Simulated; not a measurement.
# Sc⁸⁺ in [Ne] 3s2 3p1: an all-electron calculation

Wanted: eigenvalues, radial structure and energy terms of the scandium ion Sc8+.

Program: a radial shooting solver on a logarithmic mesh, Libxc functionals. Level of theory: scalar-relativistic Kohn-Sham, BLYP, spin-polarised, spherical densities, point nucleus; open shells are filled with parallel spins first. These are calculated values, not measurements, unless marked.

**1. What is computed**

```
element       : scandium (Z = 21)
charge        : +8
electrons     : 13
configuration : [Ne] 3s2 3p1
```

Outer shells as boxes (Hund's rule):

Sc⁸⁺
```
[Ne] core
3s [↑↓]
3p [↑ ][  ][  ]
```

**2. The run**

The run's settings:

```text
Z 21
configuration [Ne] 3s2 3p1
relativity scalar-relativistic
functional b88,lyp
spin polarised
nucleus point
c 137.035999084
```

**Question.** What will this run give?

The runs gave:

```
                        quantity                    value
                    total energy       -741.69094 hartree
exchange-correlation share of it                   4.65 %
                            −T/E                   1.0081
          highest occupied level        3p up, -169.39 eV
    most extended occupied level  3p up, <r> = 0.963 bohr
 radius at density 0.001 e/bohr³                2.11 bohr
    maxima of the radial density                        2
         ionisation energy, NIST          180.0 (exp.) eV
```

**Reading.** The radial density shows 2 maxima for 3 occupied principal shells; where shells overlap, one shows as a shoulder or not at all. −T/E is 1.008: with relativity the kinetic term as defined here no longer equals −E. The top level binds by 169.39 eV, 94 % of the NIST ionisation energy of 180.0 eV. Open shells are spherical and high-spin; term and fine-structure splittings are not resolved.

**Sources of the measured values.**

NIST reports: ionisation energy of Sc⁸⁺ 180.03 ± 0.12 eV.

The run behind this took 0.14 s of wall time on one thread (processor not recorded).
